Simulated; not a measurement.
# BN: rattled cells

This session takes BN and sets out to compute energies and forces of randomly disturbed cells.

Computed with an electronic-structure code (DFT PBE, scalar-relativistic, plane waves, PAW, unless a step's input says otherwise).

1 further run of the same task is left out (for a broken database entry).

**Experimental background.**

Q: Is the gap direct or indirect, and at what energy does it appear?

A: In bulk crystals it is indirect. Photoluminescence at 8 K from crystals grown at high pressure and temperature shows phonon-assisted lines at 5.76, 5.79, 5.86 and 5.89 eV, which the authors take as proof of an indirect gap [3]. Reflectance of a bulk crystal at 10 K has a maximum at 6.1 eV, assigned to direct excitons [6]. A film laid down on sapphire by pulsed laser deposition absorbs most strongly near 214 nm at room temperature, and a Tauc plot was read as a direct gap of about 5.95 eV [8]. That reading is doubtful as a band gap, since the Tauc construction assumes band-to-band absorption without excitonic effects and the edge here is strongly excitonic. An exciton lies below the quasiparticle gap of its own kind, direct or indirect, by its binding energy, some tenths of an eV, and the phonon-assisted lines lie lower still by the energy of the emitted phonon.

Q: How wide are the valence bands?

A: Angle-resolved photoemission at 25 K, on a bulk-like flake exfoliated onto Nb-doped TiO₂, gives 6.8 eV for the π band and 19.4 eV for the π and σ bands together [5].

Q: What are the zone-centre phonon frequencies?

A: The high-frequency in-plane E₂g Raman mode lies at 1366.6 ± 0.2 cm⁻¹ as a mean over six bulk crystals [1], and at 1365.46 ± 0.04 cm⁻¹ in a floating-zone crystal of natural isotopic composition at 295 K [2]. The difference of 1.1 cm⁻¹ exceeds both stated errors and may come from spectrometer calibration. The interlayer shear mode of the same floating-zone crystal is at 51.78 ± 0.09 cm⁻¹ [2]. The infrared-active in-plane E₁u TO mode, fitted to room-temperature reflectance of three epitaxial films on sapphire between 8 and 60 nm thick, falls between 1367.15 and 1368.66 cm⁻¹ [7]; strain may contribute to this spread.

Q: How strongly do the layers bind?

A: Force microscopy on small mesas in ambient air at room temperature gives a cohesion energy of 0.326 ± 0.026 J/m² when the layers are pulled apart and 0.372 ± 0.015 J/m² when they are sheared [4]. The authors suggest that a little friction raises the shear result [4]. The first value is therefore the better one to set beside a calculated interlayer binding energy.

Q: What does pressure do?

A: Earlier work quoted in [3] found that the absorption edge moves down by 36 ± 1 meV/GPa up to 2.3 GPa. Other earlier measurements, also quoted there, show the high- and low-frequency E₂g modes rising by about 4 and 5 cm⁻¹/GPa between 0 and 11 GPa, and place the change to wurtzite BN near 13 GPa [3]. That pressure probably marks a kinetic onset on compression, so it is not a test of the enthalpy crossing between the two phases.

Sources

[1] "Raman Signature and Phonon Dispersion of Atomically Thin Boron Nitride" (2020, arXiv:2008.01656)
[2] "Growth of hexagonal BN crystals by traveling-solvent floating zone" (2024, arXiv:2412.17195)
[3] "Spontaneous emission of color centers at 4eV in hexagonal boron nitride under hydrostatic pressure" (2019, arXiv:1905.07985)
[4] "Direct measurements of interfacial adhesion in 2D materials and van der Waals heterostructures in ambient air" (2020, doi:10.1038/s41467-020-19411-7)
[5] "Electronic Structure of Exfoliated and Epitaxial Hexagonal Boron Nitride" (2018, arXiv:1807.11252)
[6] "Direct band-gap crossover in epitaxial monolayer boron nitride" (2019, doi:10.1038/s41467-019-10610-5)
[7] "Temperature induced giant shift of phonon energy in epitaxial boron nitride layers" (2022, arXiv:2204.12905)
[8] "Unidirectional domain growth of hexagonal boron nitride thin films" (2022, arXiv:2208.09469)

This is context; the session makes no direct comparison.

## Step 1: The starting structure

The structure is hexagonal, space group P6_3/mmc (No. 194). The conventional cell has a = 2.504 Å, b = 2.504 Å, c = 6.661 Å, α = 90.00°, β = 90.00°, γ = 120.00°. B (site symmetry -6m2) has 3 N at 1.45 Å as nearest neighbours. Around N (site symmetry -6m2) lie 3 B at 1.45 Å.

Coordinates:

```xyz
4
Lattice="2.5040 0.0000 0.0000 -1.2520 2.1685 0.0000 0.0000 0.0000 6.6612" Properties=species:S:1:pos:R:3 pbc="T T T"
B     0.0000    1.4457    1.6653
B     1.2520    0.7228    4.9959
N     0.0000    1.4457    4.9959
N     1.2520    0.7228    1.6653
```

No relaxation comes first: the listed cell is the starting point.

## Step 2: The reference cell

The reference gives a free energy of -1084.8094 eV, pressure 3.32 GPa, largest force 0.000 eV/Å and gap on the mesh 4.29 eV. It was computed beforehand with the settings of the runs below.

## Step 3: Setting up rattled cells

All atoms are moved at random with no net shift, in some cells together with a random strain.

## Step 4: Point rms move = 0.163 Å

input.yaml

```yaml
crystal:
  lattice:
    - [2.4923369244, 0.0202024772, 0.066041495]
    - [-1.2286726038, 2.1613435666, 0.0591298991]
    - [0.1756857285, 0.283065762, 6.6737545003]
  atoms:
    - { symbol: B, position: [0.2879044412, 0.6439298037, 0.2589216846] }
    - { symbol: B, position: [0.6666560816, 0.2910600295, 0.7336012169] }
    - { symbol: "N", position: [0.3109406553, 0.6277044758, 0.7436275034] }
    - { symbol: "N", position: [0.7344988218, 0.437305691, 0.2638495951] }
basis:
  ecutwfc: 420
kpoints:
  mp_grid: { grid: [12, 12, 4] }
hamiltonian:
  xc: pbe
scf:
  occupations: { method: gaussian, width: 0.05 }
output:
  forces: true
  stress: true
  eigenvalues: true
```

Command:

```sh
> dft run input.yaml --threads 1 --pin off --max-ram 2560MiB --backend cpu --events-out ev --progress --plain --runs-dir out
```

The log of the run, cut to the lines that bear on the results:

```text
Warning: RAYON_NUM_THREADS=1 ignored (pool sized by the plan → 1); use --threads N
[...]
Pseudopotentials: kind: paw
Pseudopotential: B, paw, valence charge 3, recommended cutoff 420 eV (normal), B.paw
Pseudopotential: N, paw, valence charge 5, recommended cutoff 420 eV (normal), N.paw
Functional definition: PBE
[...]
Crystal: 4 atoms, lattice volume = 36.026 Å³
Basis set: ecut = 420 eV, 697 PW (Γ), exchange–correlation on 36×36×90 points (8 copies of the dense FFT grid, shifted against one another)
Bands: 12, of which v1, the nominal top of the filled ones, is band 8 counted from 1 (7 counted from 0)
Symmetry: 1 space group operations
Space group: P1 (ITA 1), of the structure as read, at distance tolerance 3.3e-5 Å
k-points: 292 of 576 (time reversal used)
[...]
SCF iter   1: F=—  HF=-1082.912244 eV  |F-HF|=—  |Δ(HF+E_count)|=         —  Δρ=4.73e-3  dr2=3.20e-3  ethr=1.77e-3  ⟨swp⟩=6.5  Hψ=22039  notcnv=0
[...]
SCF iter   6: F=-1082.914612 eV  HF=-1082.914612 eV  |F-HF|=3.59e-8  |Δ(HF+E_count)|=   6.39e-8  Δρ=1.09e-5  dr2=1.80e-8  ethr=6.25e-10  ⟨swp⟩=3.6  Hψ=16250  notcnv=0
[...]
SCF converged after 6 iterations
Free energy (F): -1082.914612 eV
[...]
E sigma→0 (E₀):  -1082.914612 eV
Fermi energy:    7.215494 eV
[...]
--- Forces (eV/Å), atoms counted from 1 ---
  atom   1  B     10.42672987     7.60120333     0.68011346
  atom   2  B     -2.08583102     0.26012390     0.83439636
  atom   3  N      2.08892499    -0.26094115    -0.74444788
  atom   4  N    -10.42983937    -7.60043685    -0.77011125
[...]
--- Stress (GPa, compression-positive) ---
       48.309711      12.001667       0.435045
       12.001669      11.519614      -0.607690
        0.435034      -0.607737       2.807356
  P = ⅓ Tr σ = 20.8789 GPa (208.789 kbar)
--- Band table (eV; the first three rows and the last of 292) ---
  k-point 0: bands = ["-13.1084", "-12.8017", "-1.6048", "0.1698", "0.5258", "2.7384", "4.1493", "6.3535", "9.8791", "13.1394", "14.9892", "15.7080"]
[...]
```

Run time: 13 s. Hardware: 1 thread of AMD EPYC 7R43 (Zen 3), shared host; peak memory 0.46 GiB.

## Step 5: At rms move = 0.048 Å

input.yaml

```yaml
crystal:
  lattice:
    - [2.4637201707, -0.0657119027, 0.1138685033]
    - [-1.2887682625, 2.2243948303, 0.0079736695]
    - [0.3029166882, 0.1993823251, 6.5134826608]
  atoms:
    - { symbol: B, position: [0.3528513304, 0.6805349922, 0.255502609] }
    - { symbol: B, position: [0.6454464857, 0.3293425136, 0.7467827214] }
    - { symbol: "N", position: [0.3349869978, 0.6698666984, 0.7535962121] }
    - { symbol: "N", position: [0.6667151861, 0.3202557958, 0.2441184575] }
basis:
  ecutwfc: 420
kpoints:
  mp_grid: { grid: [12, 12, 4] }
hamiltonian:
  xc: pbe
scf:
  occupations: { method: gaussian, width: 0.05 }
output:
  forces: true
  stress: true
  eigenvalues: true
```

Command:

```sh
> dft run input.yaml --threads 1 --pin off --max-ram 2560MiB --backend cpu --events-out ev --progress --plain --runs-dir out
```

The log of the run, cut to the lines that bear on the results:

```text
Warning: RAYON_NUM_THREADS=1 ignored (pool sized by the plan → 1); use --threads N
[...]
[... 4 set-up lines as earlier in the session ...]
[...]
Crystal: 4 atoms, lattice volume = 35.034 Å³
Basis set: ecut = 420 eV, 677 PW (Γ), exchange–correlation on 36×36×90 points (8 copies of the dense FFT grid, shifted against one another)
Bands: 12, of which v1, the nominal top of the filled ones, is band 8 counted from 1 (7 counted from 0)
[... 2 set-up lines as earlier in the session ...]
k-points: 292 of 576 (time reversal used)
[...]
SCF iter   1: F=—  HF=-1084.507862 eV  |F-HF|=—  |Δ(HF+E_count)|=         —  Δρ=1.85e-3  dr2=4.12e-4  ethr=1.77e-3  ⟨swp⟩=6.7  Hψ=21546  notcnv=0
[...]
SCF iter   6: F=-1084.509434 eV  HF=-1084.509434 eV  |F-HF|=4.39e-9  |Δ(HF+E_count)|=   7.11e-8  Δρ=4.39e-6  dr2=4.40e-9  ethr=2.10e-10  ⟨swp⟩=2.4  Hψ=13988  notcnv=0
[...]
SCF converged after 6 iterations
Free energy (F): -1084.509434 eV
[...]
E sigma→0 (E₀):  -1084.509434 eV
Fermi energy:    7.131290 eV
[...]
--- Forces (eV/Å), atoms counted from 1 ---
  atom   1  B     -0.17349079    -2.35614991    -1.06401399
  atom   2  B      1.41332144     0.31874542     0.70960464
  atom   3  N     -1.39058816    -0.31294725    -0.74384083
  atom   4  N      0.15074339     2.35036148     1.09823181
[...]
--- Stress (GPa, compression-positive) ---
       11.398608      14.449266       0.055439
       14.449322       1.561081      -0.617935
        0.055414      -0.617994       3.612336
  P = ⅓ Tr σ = 5.5240 GPa (55.240 kbar)
--- Band table (eV; the first three rows and the last of 292) ---
  k-point 0: bands = ["-12.8071", "-12.4540", "-1.3050", "1.0866", "2.9936", "3.0724", "4.4939", "4.6367", "10.3383", "15.7058", "15.7339", "16.3345"]
[...]
```

Wall time 13 s (1 thread of AMD EPYC 7R43 (Zen 3), shared host); peak memory 0.46 GiB.

## Step 6: At rms move = 0.142 Å

input.yaml

```yaml
crystal:
  lattice:
    - [2.4295563142, -0.0914204075, -0.0343678462]
    - [-1.2939505525, 2.2257490716, 0.0784579121]
    - [-0.0914264599, 0.1882197143, 6.6915953841]
  atoms:
    - { symbol: B, position: [0.3284175705, 0.6582641291, 0.2419112733] }
    - { symbol: B, position: [0.7548151744, 0.3449159484, 0.7550127223] }
    - { symbol: "N", position: [0.2626732058, 0.6364670882, 0.7478088238] }
    - { symbol: "N", position: [0.6540940493, 0.3603528343, 0.2552671806] }
basis:
  ecutwfc: 420
kpoints:
  mp_grid: { grid: [12, 12, 4] }
hamiltonian:
  xc: pbe
scf:
  occupations: { method: gaussian, width: 0.05 }
output:
  forces: true
  stress: true
  eigenvalues: true
```

Command:

```sh
> dft run input.yaml --threads 1 --pin off --max-ram 2560MiB --backend cpu --events-out ev --progress --plain --runs-dir out
```

The log of the run, cut to the lines that bear on the results:

```text
[...]
SCF converged after 6 iterations
Free energy (F): -1079.060777 eV
[...]
E sigma→0 (E₀):  -1079.060777 eV
Fermi energy:    7.359221 eV
[...]
--- Forces (eV/Å), atoms counted from 1 ---
  atom   1  B     -2.10117577     3.60246705     1.25356993
  atom   2  B    -31.53645437   -21.01506340     0.49008719
  atom   3  N     31.55380569    21.02818025    -0.49550671
  atom   4  N      2.08383349    -3.61580060    -1.24822190
[...]
--- Stress (GPa, compression-positive) ---
      134.110873      88.507949      -5.283951
       88.507864      50.476775      -5.951346
       -5.283966      -5.951344       2.354359
  P = ⅓ Tr σ = 62.3140 GPa (623.140 kbar)
--- Band table (eV; the first three rows and the last of 292) ---
  k-point 0: bands = ["-13.2298", "-12.8638", "-1.7601", "0.1942", "0.6232", "2.2008", "4.8368", "6.0383", "9.9009", "13.0943", "14.6213", "15.1662"]
[...]
```

Wall time 14 s (1 thread of AMD EPYC 7R43 (Zen 3), shared host); peak memory 0.46 GiB.

## Step 7: At rms move = 0.364 Å

input.yaml

```yaml
crystal:
  lattice:
    - [2.4777767198, -0.0110264878, 0.0122377729]
    - [-1.2484375785, 2.1619788527, -0.0057598737]
    - [0.0325553207, 0.0011028053, 6.7302375483]
  atoms:
    - { symbol: B, position: [0.4260016998, 0.771970369, 0.2329092207] }
    - { symbol: B, position: [0.6790270543, 0.2110024553, 0.7306052384] }
    - { symbol: "N", position: [0.2297807973, 0.7804042425, 0.7515043758] }
    - { symbol: "N", position: [0.6651904486, 0.2366229332, 0.2849811651] }
basis:
  ecutwfc: 420
kpoints:
  mp_grid: { grid: [12, 12, 4] }
hamiltonian:
  xc: pbe
scf:
  occupations: { method: gaussian, width: 0.05 }
output:
  forces: true
  stress: true
  eigenvalues: true
  write_density: true
  write_potential: true
  elf: true
  volumetric_format: npy
```

Command:

```sh
> dft run input.yaml --threads 1 --pin off --max-ram 2560MiB --backend cpu --events-out ev --progress --plain --runs-dir out
```

The log of the run, cut to the lines that bear on the results:

```text
Warning: RAYON_NUM_THREADS=1 ignored (pool sized by the plan → 1); use --threads N
[...]
[... 4 set-up lines as earlier in the session ...]
[...]
Crystal: 4 atoms, lattice volume = 35.960 Å³
Basis set: ecut = 420 eV, 675 PW (Γ), exchange–correlation on 36×36×90 points (8 copies of the dense FFT grid, shifted against one another)
Bands: 12, of which v1, the nominal top of the filled ones, is band 8 counted from 1 (7 counted from 0)
[... 2 set-up lines as earlier in the session ...]
k-points: 292 of 576 (time reversal used)
[...]
SCF iter   1: F=—  HF=-1073.984174 eV  |F-HF|=—  |Δ(HF+E_count)|=         —  Δρ=1.43e-2  dr2=6.57e-2  ethr=1.77e-3  ⟨swp⟩=6.4  Hψ=22083  notcnv=0
[...]
SCF iter   7: F=-1073.969539 eV  HF=-1073.969538 eV  |F-HF|=4.76e-8  |Δ(HF+E_count)|=   8.26e-9  Δρ=1.19e-5  dr2=4.23e-8  ethr=6.25e-10  ⟨swp⟩=8.0  Hψ=26728  notcnv=0
[...]
SCF converged after 7 iterations
Free energy (F): -1073.969539 eV
[...]
E sigma→0 (E₀):  -1073.969539 eV
Fermi energy:    6.929899 eV
[...]
--- Forces (eV/Å), atoms counted from 1 ---
  atom   1  B     -0.59564838   -34.34126990    -5.25177020
  atom   2  B     11.54500518    18.02550342    -1.30501755
  atom   3  N    -11.56025422   -18.06166733     1.39562157
  atom   4  N      0.61089582    34.37754601     5.16113893
[...]
--- Stress (GPa, compression-positive) ---
       63.109427      34.328553      -6.259903
       34.328684     209.749199      42.476181
       -6.259914      42.476146      10.407435
  P = ⅓ Tr σ = 94.4220 GPa (944.220 kbar)
--- Band table (eV; the first three rows and the last of 292) ---
  k-point 0: bands = ["-13.1388", "-12.8459", "-1.9579", "-1.7447", "0.0433", "0.8932", "5.9416", "6.3251", "8.6246", "13.5648", "13.8698", "15.8960"]
[...]
```

Wall time 21 s (1 thread of AMD EPYC 7R43 (Zen 3), shared host); peak memory 0.47 GiB.

Density in a lattice plane of the grid's cell (edges 2.48 and 6.73 Å, at 0.211 of the third edge), which holds B and N.

Ten even steps from ' ' (0.02 e/Å³) to '@' (3.95 e/Å³):
```
                
                
                
      ..........
    ..::::......
      ..::......
        ......  
                
                
                
                
        ......  
      ..==**++::
..    ::##@@%%==
..    ::**@@%%==
      ..--====::
        ......  
                
                
                
```
Columns run along the first of these edges and rows up along the second, over one cell in 8 and 20 even steps from the bottom left corner. Atoms in the plane (fractional): B at (0.68, 0.73), N at (0.67, 0.28).

ELF in the same plane.

Ten even steps from ' ' (0.01) to '@' (0.80):
```
                
    ..--==--::..
....::**##++----
--..==%%##--::--
--::==%%**    ::
--::==%%**    ::
--..--####==::--
..  ..==++++==--
      ........  
                
..    ::++**++--
--  ..##@@@@@@%%
++..--%%@@%%@@@@
**..--@@##::==@@
**..==@@%%==++@@
++..--%%@@@@@@%%
--..::++%%%%%%##
..  ..--++**++==
        ........
                
```
Columns run along the first of these edges and rows up along the second, over one cell in 8 and 20 even steps from the bottom left corner. Atoms in the plane (fractional): B at (0.68, 0.73), N at (0.67, 0.28).

Both are smooth fields of the valence electrons: close to the nuclei they are not physical.

The highest ELF values outside the cores: 0.91 on the N–B line, 0.7 Å from N; 0.90 between the atoms, 0.7 Å from B.

## Step 8: Results of the scan

Collected from the runs (energy zero: the undisturbed cell):

| rms move (Å) | ΔE (meV/atom) | largest force (eV/Å) | shortest distance (Å) | pressure (GPa) | gap on the mesh (eV) |
| --- | --- | --- | --- | --- | --- |
| 0.000 | 0.0 | 0.00 | 1.45 | 3.3 | 4.29 |
| 0.048 | 75.0 | 2.60 | 1.40 | 5.5 | 3.82 |
| 0.142 | 1437.1 | 37.92 | 1.05 | 62.3 | 2.64 |
| 0.163 | 473.7 | 12.93 | 1.21 | 20.9 | 1.72 |
| 0.364 | 2710.0 | 34.77 | 1.06 | 94.4 | 1.21 |
| 0.562 | 6991.0 | 125.97 | 0.83 | 223.4 | 1.97 |

## Step 9: Outcome

```
      quantity                                      value
costliest cell  6991.0 meV/atom at an rms move of 0.562 Å
```

In words: The cost runs from 75.0 to 6991.0 meV/atom. Energy over the square of the rms move lies between 17.8 and 71.6 eV/Å² per atom; a harmonic solid under isotropic random moves would keep it roughly constant, while strain and close contacts change it. The gap on the mesh stays between 1.21 and 4.29 eV. Where forces pass 15 eV/Å atoms stand far too close, the PAW spheres overlap strongly and those numbers are rough.
